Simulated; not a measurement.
# CdGa2O3: a closer look at a trial structure

Aim: for this structure of CdGa2O3, see whether it has a gap, which orbitals make up the states near it and how charge is shared.

Method: DFT PBE, scalar-relativistic, plane waves, PAW.

1 further run of the same task is left out (set aside as unsound or not needed).

## (1) Starting point

It takes space group P4/mmm (No. 123, tetragonal). The conventional cell has a = 2.871 Å, b = 2.871 Å, c = 8.619 Å, α = 90.00°, β = 90.00°, γ = 90.00°. Cd (site symmetry 4/mmm) has 8 O at 2.53 Å and 4 Cd at 2.87 Å and 2 Ga at 2.89 Å as nearest neighbours. Ga (site symmetry 4mm) is surrounded by 8 O at 2.46 to 2.48 Å. O (site symmetry 4mm) is surrounded by 4 Ga at 2.46 Å and 4 Cd at 2.53 Å. O (site symmetry 4/mmm) has 8 Ga at 2.48 Å as nearest neighbours.

Structure file:

```
Cd Ga O
1.0
     2.87128    0.00000    0.00000
     0.00000    2.87128    0.00000
     0.00000    0.00000    8.61874
Cd Ga O
1 2 3
Cartesian
  0.0000 0.0000 0.0000
  0.0000 0.0000 2.8907
  0.0000 0.0000 5.7280
  1.4356 1.4356 1.5085
  1.4356 1.4356 4.3094
  1.4356 1.4356 7.1102
```

The cell was relaxed beforehand at this level, from a database cell with other species swapped in; it needn't be the stable form of this composition. At a tolerance of 0.05 Å it has space group P4/mmm (No. 123); it has 11.84 Å³/atom, an uncorrected energy of -0.42 eV/atom over the elements.

## (2) Bands, states and charges

Contents of input.yaml:

```yaml
crystal:
  lattice:
    - [2.8712786635, 0.0, 0.0]
    - [0.0, 2.8712786635, 0.0]
    - [0.0, 0.0, 8.6187441447]
  atoms:
    - { symbol: Cd, position: [0.0, 0.0, 0.0] }
    - { symbol: Ga, position: [0.0, 0.0, 0.3353997895] }
    - { symbol: Ga, position: [0.0, 0.0, 0.6646002105] }
    - { symbol: O, position: [0.5, 0.5, 0.1750264946] }
    - { symbol: O, position: [0.5, 0.5, 0.5] }
    - { symbol: O, position: [0.5, 0.5, 0.8249735054] }
basis:
  ecutwfc: 420
kpoints:
  mp_grid: { grid: [14, 14, 6] }
  band_path:
    path:
      - [[0.0, 0.0, 0.0], [0.0, 0.5, 0.0], [0.5, 0.5, 0.0], [0.0, 0.0, 0.0], [0.0, 0.0, 0.5], [0.0, 0.5, 0.5], [0.5, 0.5, 0.5], [0.0, 0.0, 0.5]]
      - [[0.0, 0.5, 0.0], [0.0, 0.5, 0.5]]
      - [[0.5, 0.5, 0.0], [0.5, 0.5, 0.5]]
    npoints: 14
hamiltonian:
  xc: pbe
scf:
  occupations: { method: gaussian, width: 0.1 }
  n_extra_bands: 15
output:
  forces: true
  stress: true
  eigenvalues: true
  populations: true
  dos: { projected: true, de: 0.02, nscf_kmesh: { grid: [17, 17, 8] } }
  bader: true
  write_density: true
  write_potential: true
  elf: true
  volumetric_format: npy
```

The run is started by

```sh
> dft run input.yaml --threads 1 --pin off --max-ram 2560MiB --backend cpu --events-out ev --progress --plain --runs-dir out
```

Output:

```text
Warning: RAYON_NUM_THREADS=1 ignored (pool sized by the plan → 1); use --threads N
scf.n_extra_bands = 15 over 32 filled bands (N_el = 64.0): the run solves 47 bands
Engine: dft, x86_64-unknown-linux-gnu
Pseudopotentials: kind: paw
Pseudopotential: Cd, paw, valence charge 20, recommended cutoff 420 eV (normal), Cd.paw
Pseudopotential: Ga, paw, valence charge 13, recommended cutoff 420 eV (normal), Ga.paw
Pseudopotential: O, paw, valence charge 6, recommended cutoff 420 eV (normal), O.paw
Functional definition: PBE
  parameter kappa = 0.804
  parameter beta = 0.06672455060314922
  exchange = pbe_x(kappa = kappa, mu = beta*pi^2/3)
  correlation = pbe_c(beta = beta)
Crystal: 6 atoms, lattice volume = 71.055 Å³
Basis set: ecut = 420 eV, 1385 PW (Γ), exchange–correlation on 40×40×120 points (8 copies of the dense FFT grid, shifted against one another)
Bands: 47, of which v1, the nominal top of the filled ones, is band 32 counted from 1 (31 counted from 0)
Symmetry: 16 space group operations
Space group: P4/mmm (ITA 123), of the structure as read, at distance tolerance 4.1e-5 Å
k-points: 144 of 1176
Non-local potential: Cd, projectors of the file, l = 0: 3, l = 1: 2, l = 2: 2, l = 3: 1
Non-local potential: Ga, projectors of the file, l = 0: 2, l = 1: 2, l = 2: 3, l = 3: 1
Non-local potential: O, projectors of the file, l = 0: 2, l = 1: 2, l = 2: 1
PAW form: soft (Blöchl's): semilocal exchange-correlation on the pseudo side does not see the compensation charge
PAW one-centre angular grid: Cd, 590 points (default); XC on 64 Gauss nodes
PAW one-centre angular grid: Ga, 590 points (default); XC on 64 Gauss nodes
PAW one-centre angular grid: O, 110 points (default); XC on 64 Gauss nodes
Initial density: superposition of atomic densities (neutral atoms: chi_scale 0, normalization atom), corrected by the library's trained network
Initial wavefunctions: pseudopotential atomic-orbital guess
Functional: x = pbe(κ = 0.804, μ = 0.2195149727645171), c = pbe(β = 0.06672455060314922)
SCF iter   1: F=—  HF=-17517.973358 eV  |F-HF|=—  |Δ(HF+E_count)|=         —  Δρ=1.01e-2  dr2=1.60e-1  ethr=1.77e-3  ⟨swp⟩=4.9  Hψ=23768  notcnv=0  defer=374
preconditioner: auto → Kerker (q_TF=auto, 2.681 Å⁻¹)  [metal: Δε(μ)=0.011 eV  Ē_g=18.996 eV  σ=0.100 eV  W_gap=0.06  n_scr=26 (ndim 8)  ℏωp=33.0 eV  f_vac=0.000  D(μ)=2.11/eV (n_scr^D=18)]
SCF iter   2: F=—  HF=-17517.960493 eV  |F-HF|=—  |Δ(HF+E_count)|=   1.29e-2  Δρ=6.12e-3  dr2=8.57e-2  ethr=2.50e-4  ⟨swp⟩=1.0  Hψ=7920  notcnv=0  defer=535
SCF iter   3: F=—  HF=-17517.950409 eV  |F-HF|=—  |Δ(HF+E_count)|=   1.01e-2  Δρ=2.05e-3  dr2=1.91e-2  ethr=1.34e-4  ⟨swp⟩=1.0  Hψ=5786  notcnv=0  defer=535
SCF iter   4: F=—  HF=-17517.947352 eV  |F-HF|=—  |Δ(HF+E_count)|=   3.06e-3  Δρ=1.04e-3  dr2=6.02e-3  ethr=2.99e-5  ⟨swp⟩=2.0  Hψ=7621  notcnv=0  defer=535
SCF iter   5: F=—  HF=-17517.946231 eV  |F-HF|=—  |Δ(HF+E_count)|=   1.12e-3  Δρ=5.10e-4  dr2=3.63e-4  ethr=9.41e-6  ⟨swp⟩=2.0  Hψ=7885  notcnv=0  defer=539
SCF iter   6: F=—  HF=-17517.946181 eV  |F-HF|=—  |Δ(HF+E_count)|=   5.08e-5  Δρ=1.37e-4  dr2=3.20e-5  ethr=5.67e-7  ⟨swp⟩=1.0  Hψ=6548  notcnv=0  defer=659
SCF iter   7: F=—  HF=-17517.946053 eV  |F-HF|=—  |Δ(HF+E_count)|=   1.28e-4  Δρ=4.41e-5  dr2=1.36e-6  ethr=5.00e-8  ⟨swp⟩=2.7  Hψ=10186  notcnv=0  defer=685
SCF iter   8: F=—  HF=-17517.946053 eV  |F-HF|=—  |Δ(HF+E_count)|=   1.22e-7  Δρ=1.38e-5  dr2=1.18e-7  ethr=2.13e-9  ⟨swp⟩=2.0  Hψ=9765  notcnv=0  defer=685
SCF iter   9: F=-17517.946053 eV  HF=-17517.946053 eV  |F-HF|=1.02e-8  |Δ(HF+E_count)|=   4.28e-8  Δρ=4.58e-6  dr2=1.75e-8  ethr=1.56e-10  ⟨swp⟩=12.4  Hψ=43260  notcnv=0
SCF 1 converged in 9 iterations: F = -17517.946053 eV  dr2 = 1.75e-8
NSCF: frozen V_eff on 129 k-points
NSCF: frozen V_eff on 225 k-points
SCF converged after 9 iterations
Free energy (F): -17517.946053 eV
Harris-Foulkes:  -17517.946053 eV  (|F-HF|=1.02e-8)
Internal energy: -17517.934542 eV  (E = F + TS)
E sigma→0 (E₀):  -17517.940297 eV
Entropy (-TS):   -0.011511 eV (-1.919 meV/atom)
Fermi energy:    12.161235 eV
--- Per-component energies (eV) ---
  E_band       = -385.364966
  E_kinetic    = 1252.005332
  E_local      = -7049.901448  (includes V_loc(G=0)·N_el)
  E_nonlocal   = 1030.124941
  E_hartree    = 3234.647348
  E_xc         = -534.144560
  E_vxc        = -617.034024  (∫ρ·V_xc dr)
  E_paw        = -8534.173496  (= ΣΔE_a)
  E_vpaw       = -1469.853180  (= ΣTr[D̂ρ^β])
  E_aug_tail   = 0.006685  (compensation charges beyond the density's cutoff)
  E_ewald      = -6916.499343
  E_smearing   = -0.011511  (= −TS)
  E_closure    = 0.000000  (closes the sum)
  Σ components = -17517.946053   (vs F -17517.946053, Δ=0.00e0)
--- Forces (eV/Å), atoms counted from 1 ---
  atom   1  Cd     0.00000000     0.00000000     0.00000000
  atom   2  Ga     0.00000000     0.00000000     0.00678494
  atom   3  Ga     0.00000000     0.00000000    -0.00678494
  atom   4  O      0.00000000     0.00000000     0.00145957
  atom   5  O      0.00000000     0.00000000     0.00000000
  atom   6  O      0.00000000     0.00000000    -0.00145957
  max |Σ_I F_I| component: 8.67e-19 eV/Å
--- Stress (GPa, compression-positive) ---
       -0.001328       0.000000       0.000000
        0.000000      -0.001328       0.000000
        0.000000       0.000000       0.044391
  P = ⅓ Tr σ = 0.0139 GPa (0.139 kbar)
--- Band table (eV; the first three rows and the last of 144) ---
  k-point 0: bands = ["-90.6170", "-51.6856", "-51.6856", "-51.6774", "-7.0008", "-6.3447", "-6.2958", "-3.0052", "-2.9905", "-2.9712", "-2.8475", "-2.7512", "-2.7512", "-2.6884", "-2.6884", "-2.6542", "-2.6489", "2.3126", "2.4108", "3.6360", "3.6360", "4.0050", "4.2447", "5.4127", "7.6380", "9.3413", "9.3413", "9.3865", "9.9172", "9.9172", "10.1276", "10.1276", "11.8015", "12.2105", "16.9777", "17.1064", "22.3347", "22.4475", "22.4475", "22.8768", "22.8768", "22.9866", "23.5148", "24.4880", "25.8548", "26.1413", "26.1413"]
  k-point 1: bands = ["-90.6170", "-51.6856", "-51.6856", "-51.6774", "-6.9804", "-6.4702", "-6.1888", "-3.0052", "-2.9905", "-2.9697", "-2.8494", "-2.7513", "-2.7513", "-2.6882", "-2.6882", "-2.6542", "-2.6489", "2.3126", "2.3837", "3.6359", "3.6359", "4.0050", "4.2660", "5.4841", "7.4886", "9.3641", "9.3641", "9.5404", "9.8439", "9.8439", "10.1785", "10.1785", "11.4160", "12.6441", "16.0746", "18.0786", "22.3226", "22.4102", "22.4251", "22.4251", "22.8984", "22.8984", "23.5427", "25.0539", "25.8567", "26.1442", "26.1442"]
  k-point 2: bands = ["-90.6170", "-51.6856", "-51.6856", "-51.6774", "-6.9261", "-6.6085", "-6.1011", "-3.0051", "-2.9905", "-2.9666", "-2.8534", "-2.7517", "-2.7517", "-2.6879", "-2.6879", "-2.6542", "-2.6489", "2.3126", "2.3322", "3.6357", "3.6357", "4.0050", "4.3025", "5.6564", "7.1929", "9.4258", "9.4258", "9.7190", "9.7190", "9.8799", "10.2427", "10.2427", "10.9377", "13.2466", "15.2301", "19.1443", "21.4193", "22.2997", "22.3856", "22.3856", "22.9364", "22.9364", "23.5986", "25.8608", "26.0158", "26.1500", "26.1500"]
  k-point 143: bands = ["-90.6096", "-51.7381", "-51.7381", "-51.6680", "-5.6756", "-5.5197", "-5.0370", "-2.9027", "-2.9027", "-2.8140", "-2.8085", "-2.7942", "-2.7942", "-2.6502", "-2.5712", "-2.5707", "-2.5675", "2.7227", "2.7613", "2.7613", "3.6110", "4.4276", "6.6626", "6.6626", "6.8885", "6.8885", "8.5681", "8.7600", "8.7600", "9.5564", "9.8921", "10.1555", "11.6610", "14.4846", "14.5634", "14.5634", "16.8784", "17.0398", "17.0398", "18.1780", "18.1780", "23.5100", "24.4832", "24.7422", "25.2742", "27.8179", "27.8179"]
--- Löwdin populations: 6 sites ---
  site symbol       q [e]
     0     Cd     18.6202
     1     Ga     12.4913
     2     Ga     12.4913
     3      O      6.7916
     4      O      6.5247
     5      O      6.7916
  spilling = 0.004519 (of n_electrons = 64.000000)
--- Bader charges: 6 sites ---
  site symbol  charge [e]  shift [e]
     0     Cd      1.0602     0.0009
     1     Ga      1.1170     0.0001
     2     Ga      1.1170     0.0001
     3      O     -1.1066     0.0005
     4      O     -1.0809     0.0000
     5      O     -1.1066     0.0005
  estimated error of the sums over rays = 1.7e-4 e
```

It took 98 s on 1 thread of Intel Xeon at 2.70GHz, shared host; peak memory 0.74 GiB.

Per atom:

```csv
atom,Löwdin electrons,Bader charge (e),Bader volume (Å³)
Cd1,18.62,+1.06,13.5
Ga2,12.49,+1.12,11.6
Ga3,12.49,+1.12,11.6
O4,6.79,-1.11,11.4
O5,6.52,-1.08,11.5
O6,6.79,-1.11,11.4
```

The Löwdin counts miss 0.29 of the 64 electrons, which the atomic orbitals do not span, so they are no charges.

From bands.tsv, the levels nearest the Fermi level at the path's corners, in eV from the Fermi level:

| point | band 30 | band 31 | band 32 | band 33 | band 34 | band 35 | band 36 | band 37 |
| --- | --- | --- | --- | --- | --- | --- | --- | --- |
| Γ | -2.24 | -2.03 | -2.03 | -0.36 | 0.05 | 4.82 | 4.95 | 10.17 |
| X | -1.90 | -1.74 | -0.78 | 0.63 | 1.51 | 3.19 | 4.62 | 5.42 |
| M | -2.67 | -2.20 | -1.90 | -0.56 | 1.86 | 3.06 | 3.06 | 3.91 |
| Γ | -2.24 | -2.03 | -2.03 | -0.36 | 0.05 | 4.82 | 4.95 | 10.17 |
| Z | -2.02 | -1.89 | -1.89 | -1.52 | 1.47 | 2.61 | 7.83 | 8.43 |
| R | -1.90 | -1.77 | -1.42 | 1.21 | 2.60 | 3.14 | 3.18 | 5.82 |
| A | -2.60 | -2.27 | -2.01 | -0.50 | 2.32 | 2.40 | 2.40 | 4.72 |
| Z | -2.02 | -1.89 | -1.89 | -1.52 | 1.47 | 2.61 | 7.83 | 8.43 |
| X | -1.90 | -1.74 | -0.78 | 0.63 | 1.51 | 3.19 | 4.62 | 5.42 |
| R | -1.90 | -1.77 | -1.42 | 1.21 | 2.60 | 3.14 | 3.18 | 5.82 |
| M | -2.67 | -2.20 | -1.90 | -0.56 | 1.86 | 3.06 | 3.06 | 3.91 |
| A | -2.60 | -2.27 | -2.01 | -0.50 | 2.32 | 2.40 | 2.40 | 4.72 |

Counts of states by energy window (eV from the Fermi level), total and by projection:

```csv
from,to,total,Cd 5s,Ga 4s,Ga 4p,O 2p
-8,-7,1.53,0.01,0.51,0.13,0.52
-7,-6,2.25,0.08,0.63,0.27,0.90
-6,-5,2.62,0.32,0.10,0.38,1.59
-5,-4,2.91,0.02,0.03,0.44,2.22
-4,-3,2.87,0.01,0.01,0.25,2.43
-3,-2,5.03,0.01,0.03,0.13,4.68
-2,-1,1.25,0.02,0.15,0.03,1.02
-1,0,1.60,0.05,0.76,0.10,0.60
0,1,1.99,0.03,0.76,0.09,1.02
1,2,0.97,0.29,0.10,0.15,0.34
2,3,1.23,0.51,0.02,0.34,0.27
3,4,1.43,0.11,0.06,0.83,0.28
4,5,2.69,0.08,0.10,1.67,0.52
5,6,2.35,0.09,0.10,1.20,0.32
```

Below -8 eV lie 44 or so more states.

Density in a lattice plane of the grid's cell (edges 2.87 and 8.62 Å, at 0.000 of the third edge), which holds Cd and Ga.

Values in e/Å³, 12 rows by 6 columns:
```
 3.43  1.43  0.24  0.13  0.24  1.43
 0.16  0.14  0.11  0.11  0.11  0.14
 0.82  0.47  0.18  0.12  0.18  0.47
47.69  6.19  0.35  0.15  0.35  6.19
 1.23  0.57  0.19  0.12  0.19  0.57
 0.15  0.14  0.11  0.10  0.11  0.14
 1.23  0.57  0.19  0.12  0.19  0.57
47.69  6.19  0.35  0.15  0.35  6.19
 0.82  0.47  0.18  0.12  0.18  0.47
 0.16  0.14  0.11  0.11  0.11  0.14
 3.43  1.43  0.24  0.13  0.24  1.43
26.61 10.50  0.71  0.18  0.71 10.50
```
Columns run along the first of these edges and rows up along the second, over one cell in 6 and 12 even steps from the bottom left corner. Atoms in the plane (fractional): Cd at (0.00, 0.00), Ga at (0.00, 0.34), Ga at (0.00, 0.66).

ELF in the same plane.

Ten even steps from ' ' (0.05) to '@' (0.93):
```
**++--..  ..--++
--::..      ..::
                
......      ....
::::....  ....::
    ::......::  
::  ::......::  
....::..  ..::..
::::..      ..::
....          ..
::::..      ..::
....::..  ..::..
::  ::......::  
    ::......::  
::::....  ....::
......      ....
                
--::..      ..::
**++--..  ..--++
@@##==..  ..==##
```
Columns run along the first of these edges and rows up along the second, over one cell in 8 and 20 even steps from the bottom left corner. Atoms in the plane (fractional): Cd at (0.00, 0.00), Ga at (0.00, 0.34), Ga at (0.00, 0.66).

Both are smooth fields of the valence electrons: close to the nuclei they are not physical.

Maxima of ELF outside the ion cores: 0.82 in the shell around O, 0.6 Å from O.

[end of part 1 of 2]
